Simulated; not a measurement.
**AsH₂+ (singlet): one geometry, many settings at scale of all distances = 1.307**

What do other methods and options give for AsH₂+ (singlet) at this geometry, and how long do they take?

Method: the settings change from run to run; program: unnamed code, Gaussian basis.

15 further runs of the same task are left out: 8 that didn't finish, 7 set aside as unsound or not needed.

**1. The system**

The geometry derives from a PBE0/def2-TZVP stationary point (not a proven minimum). All distances are scaled together. No spin-orbit coupling is included. 

3 atoms, charge 1, spin multiplicity 1.

Atoms are counted from 1 here; the program's logs count them from 0.

No contacts short enough for the rule that draws bonds.

**2. CASSCF(6,6)/cc-pVDZ**

in.yaml reads:

```yaml
crystal:
  periodic: [false, false, false]
  atoms:
    - {symbol: As, position_ang: [0.000000, -0.036735, 0.000000]}
    - {symbol: H, position_ang: [0.000000, 1.365282, -1.425806]}
    - {symbol: H, position_ang: [0.000000, 1.365279, 1.425808]}
basis:
  gaussian: {orbitals: cc-pVDZ, point_charges: [{charge: -1.00, position_ang: [3.629, -0.839, 0.804]}]}
total_charge: 1
hamiltonian: {pseudopotentials: {relativity: scalar}}
correlation: {active_space: {window: {electrons: 6, orbitals: 6}}}
```

Run with:

```
$ dft run in.yaml --threads 1 --pin off --events-out ev --progress --plain --max-ram 2393MiB
```

What it wrote:

```text
Functional definition: HF
  name "HF"
  cite "Fock, Z. Phys. 61, 126 (1930) doi:10.1007/BF01340294"
  parent pbe
  exchange = exact_x
  correlation = 0
422 factors; integrals over basis functions are off by at most 4.9e-4 eV
mean field evaluation 1: about -61346.0281 eV, gradient 6.2e0 eV
mean field evaluation 2: about -61346.0276 eV, gradient 6.2e0 eV
mean field evaluation 4: about -61346.2351 eV, gradient 5.8e-1 eV
mean field evaluation 8: about -61346.2380 eV, gradient 5.0e-7 eV
mean field -61346.23800246 eV, -2254.4326646168 hartree, gradient 8.6e-6 eV, S^2 0.000000; 0 other end points of the search recorded, 0 dependent functions left out
reference -61346.23800246 eV, -2254.4326646168 hartree; 17, 17 occupied and 20, 20 virtual orbitals, 422 factors
state -61348.49915190 eV, -2254.5157603262 hartree
Total energy: -61348.49915190 eV, -2254.5157603262 hartree
Relativity: scalar
```

It took 0.66 s on 1 thread of Arm Neoverse V2, shared host.

From the report: 400 determinants; active occupations 1.97, 1.89, 1.89, 0.11, 0.10, 0.04.

**3. MRCISD+Q(relaxed)(6,5)/cc-pVDZ**

in.yaml reads:

```yaml
crystal:
  periodic: [false, false, false]
  atoms:
    - {symbol: As, position_ang: [0.000000, -0.036735, 0.000000]}
    - {symbol: H, position_ang: [0.000000, 1.365282, -1.425806]}
    - {symbol: H, position_ang: [0.000000, 1.365279, 1.425808]}
basis:
  gaussian: {orbitals: cc-pVDZ}
total_charge: 1
correlation: {method: fic_mrcisd_q_relaxed, electrons: valence, active_space: {window: {electrons: 6, orbitals: 5}}}
```

Launched as before.

What it wrote:

```text
Functional definition: HF
  name "HF"
  cite "Fock, Z. Phys. 61, 126 (1930) doi:10.1007/BF01340294"
  parent pbe
  exchange = exact_x
  correlation = 0
421 factors; integrals over basis functions are off by at most 4.9e-4 eV
mean field evaluation 1: about -60814.2109 eV, gradient 5.6e0 eV
mean field evaluation 2: about -60814.2109 eV, gradient 5.6e0 eV
mean field evaluation 4: about -60814.3733 eV, gradient 4.4e-1 eV
mean field evaluation 8: about -60814.3750 eV, gradient 2.0e-6 eV
mean field -60814.37503669 eV, -2234.8870611345 hartree, gradient 1.4e-6 eV, S^2 0.000000; 0 other end points of the search recorded, 0 dependent functions left out; unrestricted orbitals would lower it
reference -60814.37503669 eV, -2234.8870611345 hartree; 17, 17 occupied and 20, 20 virtual orbitals, 421 factors
state -60816.16322857 eV, -2234.9527759740 hartree
contracted CI cycle   1: correlation -0.00000000 eV, -0.0000000000 hartree, residual 1.19e1 eV
contracted CI cycle   2: correlation -2.16141013 eV, -0.0794303572 hartree, residual 2.99e0 eV
contracted CI cycle   3: correlation -2.30279884 eV, -0.0846262963 hartree, residual 9.38e-1 eV
contracted CI cycle   4: correlation -2.32319737 eV, -0.0853759286 hartree, residual 4.62e-1 eV
contracted CI cycle   5: correlation -2.32789604 eV, -0.0855486015 hartree, residual 2.23e-1 eV
contracted CI cycle   6: correlation -2.32893677 eV, -0.0855868478 hartree, residual 1.03e-1 eV
contracted CI cycle   7: correlation -2.32920360 eV, -0.0855966535 hartree, residual 6.35e-2 eV
contracted CI cycle   8: correlation -2.32932017 eV, -0.0856009374 hartree, residual 3.46e-2 eV
contracted CI cycle   9: correlation -2.32935057 eV, -0.0856020544 hartree, residual 1.72e-2 eV
contracted CI cycle  10: correlation -2.32935778 eV, -0.0856023196 hartree, residual 8.27e-3 eV
contracted CI cycle  11: correlation -2.32935979 eV, -0.0856023934 hartree, residual 4.47e-3 eV
contracted CI cycle  12: correlation -2.32936024 eV, -0.0856024099 hartree, residual 2.31e-3 eV
contracted CI cycle  13: correlation -2.32936035 eV, -0.0856024141 hartree, residual 9.28e-4 eV
state -60816.16322857 eV, -2234.9527759740 hartree; corrected -60818.61753032 eV, -2235.0429698995 hartree
state -60815.70268585 eV, -2234.9358513411 hartree
contracted CI cycle   1: correlation 0.00000000 eV, 0.0000000000 hartree, residual 1.23e1 eV
contracted CI cycle   2: correlation -2.43769609 eV, -0.0895836790 hartree, residual 3.44e0 eV
contracted CI cycle   3: correlation -2.66392578 eV, -0.0978974668 hartree, residual 1.36e0 eV
contracted CI cycle   4: correlation -2.70698323 eV, -0.0994797990 hartree, residual 6.49e-1 eV
contracted CI cycle   5: correlation -2.71599614 eV, -0.0998110170 hartree, residual 2.82e-1 eV
contracted CI cycle   6: correlation -2.71744017 eV, -0.0998640845 hartree, residual 1.06e-1 eV
contracted CI cycle   7: correlation -2.71769169 eV, -0.0998733274 hartree, residual 5.51e-2 eV
contracted CI cycle   8: correlation -2.71777576 eV, -0.0998764169 hartree, residual 3.04e-2 eV
contracted CI cycle   9: correlation -2.71779949 eV, -0.0998772890 hartree, residual 1.78e-2 eV
contracted CI cycle  10: correlation -2.71780703 eV, -0.0998775661 hartree, residual 8.24e-3 eV
contracted CI cycle  11: correlation -2.71780853 eV, -0.0998776212 hartree, residual 3.61e-3 eV
contracted CI cycle  12: correlation -2.71780882 eV, -0.0998776319 hartree, residual 1.95e-3 eV
state -60815.70268585 eV, -2234.9358513411 hartree; corrected -60818.63751982 eV, -2235.0437045004 hartree
state -60815.70268585 eV, -2234.9358513411 hartree; corrected -60818.63751982 eV, -2235.0437045004 hartree
the orbitals are reached from a further start. From the first start the search ends at -60816.16320420 eV, -2234.9527750785 hartree
WARN: the results are in doubt because another end's mean lies 0.461 eV lower, and its corrected mean 0.020 eV higher
Total energy: -60818.63751982 eV, -2235.0437045004 hartree
In doubt: another end's mean lies 0.461 eV lower, and its corrected mean 0.020 eV higher
```

It took 2.1 s on 1 thread of Arm Neoverse V2, shared host.

From the report: 52 determinants; active occupations 2.00, 1.96, 1.89, 0.10, 0.05. The program marks this result as in doubt; its last lines say why.

**4. CCSD(T) on RHF/6-31G**

in.yaml reads:

```yaml
crystal:
  periodic: [false, false, false]
  atoms:
    - {symbol: As, position_ang: [0.000000, -0.036735, 0.000000]}
    - {symbol: H, position_ang: [0.000000, 1.365282, -1.425806]}
    - {symbol: H, position_ang: [0.000000, 1.365279, 1.425808]}
basis:
  gaussian: {orbitals: 6-31G}
total_charge: 1
magnetization: {spin_polarized: false}
correlation: {method: ccsd_t, electrons: outside_noble_gas, diis_vectors: 2}
scf: {lower_state_search: full}
```

The command is unchanged.

What it wrote:

```text
Functional definition: HF
  name "HF"
  cite "Fock, Z. Phys. 61, 126 (1930) doi:10.1007/BF01340294"
  parent pbe
  exchange = exact_x
  correlation = 0
319 factors; integrals over basis functions are off by at most 5.8e-4 eV
mean field evaluation 1: about -60805.3924 eV, gradient 5.6e0 eV
mean field evaluation 2: about -60805.4056 eV, gradient 5.6e0 eV
mean field evaluation 4: about -60805.4877 eV, gradient 5.1e-1 eV
mean field evaluation 8: about -60805.4889 eV, gradient 2.4e-4 eV
mean field evaluation 16: about -60805.4889 eV, gradient 2.5e-6 eV
mean field -60805.48889376 eV, -2234.5605014048 hartree, gradient 2.5e-6 eV, S^2 0.000000; 0 other end points of the search recorded, 0 dependent functions left out; unrestricted orbitals would lower it
14 core orbitals not correlated: weight in the atoms' cores, before any rotation towards them, 1.000 or more for the frozen orbitals, at most 0.000 for the correlated occupied ones
reference -60805.48889376 eV, -2234.5605014048 hartree; 3, 3 occupied and 16, 16 virtual orbitals, 319 factors
second order -1.74913753 eV of doubles, -0.00000000 eV of singles
cycle   1  -2.25710468 eV  change   -5.1e-1 eV  update   8.8e-2
cycle   2  -2.66810916 eV  change   -4.1e-1 eV  update   4.4e-2
cycle   3  -2.68315105 eV  change   -1.5e-2 eV  update   7.6e-3
cycle   4  -2.68838724 eV  change   -5.2e-3 eV  update   3.3e-3
cycle   5  -2.68917104 eV  change   -7.8e-4 eV  update   1.3e-3
cycle   6  -2.68923522 eV  change   -6.4e-5 eV  update   5.4e-4
cycle   7  -2.68877969 eV  change    4.6e-4 eV  update   2.4e-4
cycle   8  -2.68857520 eV  change    2.0e-4 eV  update   1.0e-4
cycle   9  -2.68844521 eV  change    1.3e-4 eV  update   4.4e-5
cycle  10  -2.68841564 eV  change    3.0e-5 eV  update   2.0e-5
cycle  11  -2.68840445 eV  change    1.1e-5 eV  update   9.2e-6
cycle  12  -2.68840393 eV  change    5.2e-7 eV  update   5.0e-6
perturbative correction -0.02794281 eV, -0.0010268795 hartree
Total energy: -60808.20524050 eV, -2234.6603253065 hartree
```

Run time: 0.33 s. Hardware: 1 thread of Arm Neoverse V2, shared host.

From the report: correlation -2.7163 eV; T1 0.020; largest double amplitude 0.14.

**5. HF/def2-SVPD**

in.yaml reads:

```yaml
crystal:
  periodic: [false, false, false]
  atoms:
    - {symbol: As, position_ang: [0.000000, -0.036735, 0.000000]}
    - {symbol: H, position_ang: [0.000000, 1.365282, -1.425806]}
    - {symbol: H, position_ang: [0.000000, 1.365279, 1.425808]}
basis:
  gaussian: {orbitals: def2-SVPD}
total_charge: 1
magnetization: {spin_polarized: true, initial_magnetization: 0}
hamiltonian: {xc: hf}
output: {orbitals: {seedname: orbitals}}
```

Same command.

What it wrote:

```text
Functional definition: HF
  name "HF"
  cite "Fock, Z. Phys. 61, 126 (1930) doi:10.1007/BF01340294"
  parent pbe
  exchange = exact_x
  correlation = 0
518 factors; integrals over basis functions are off by at most 9.8e-4 eV
mean field evaluation 1: about -60807.4627 eV, gradient 4.8e0 eV
mean field evaluation 2: about -60807.4635 eV, gradient 4.8e0 eV
mean field evaluation 4: about -60807.6598 eV, gradient 4.7e-1 eV
mean field evaluation 8: about -60807.6630 eV, gradient 1.9e-4 eV
mean field evaluation 16: about -60807.6615 eV, gradient 4.8e-1 eV
mean field evaluation 32: about -60807.7076 eV, gradient 4.7e-4 eV
mean field evaluation 64: about -60806.2153 eV, gradient 6.9e0 eV
mean field evaluation 96: about -60807.5001 eV, gradient 1.1e0 eV
mean field evaluation 128: about -60806.9303 eV, gradient 3.6e0 eV
mean field evaluation 160: about -60807.5880 eV, gradient 8.3e-1 eV
mean field evaluation 192: about -60807.1716 eV, gradient 2.7e-1 eV
mean field -60807.70755380 eV, -2234.6420356575 hartree, gradient 2.2e-5 eV, S^2 0.415686; 5 other end points of the search recorded, 0 dependent functions left out
reference -60807.70755380 eV, -2234.6420356575 hartree; 17, 17 occupied and 37, 37 virtual orbitals, 518 factors
Total energy: -60807.70755380 eV, -2234.6420356575 hartree
```

It took 2.4 s on 1 thread of Arm Neoverse V2, shared host.

From the report: ⟨S²⟩ of the determinant 0.416 (pure singlet: 0.00).

(Part 1 of 2 ends here.)
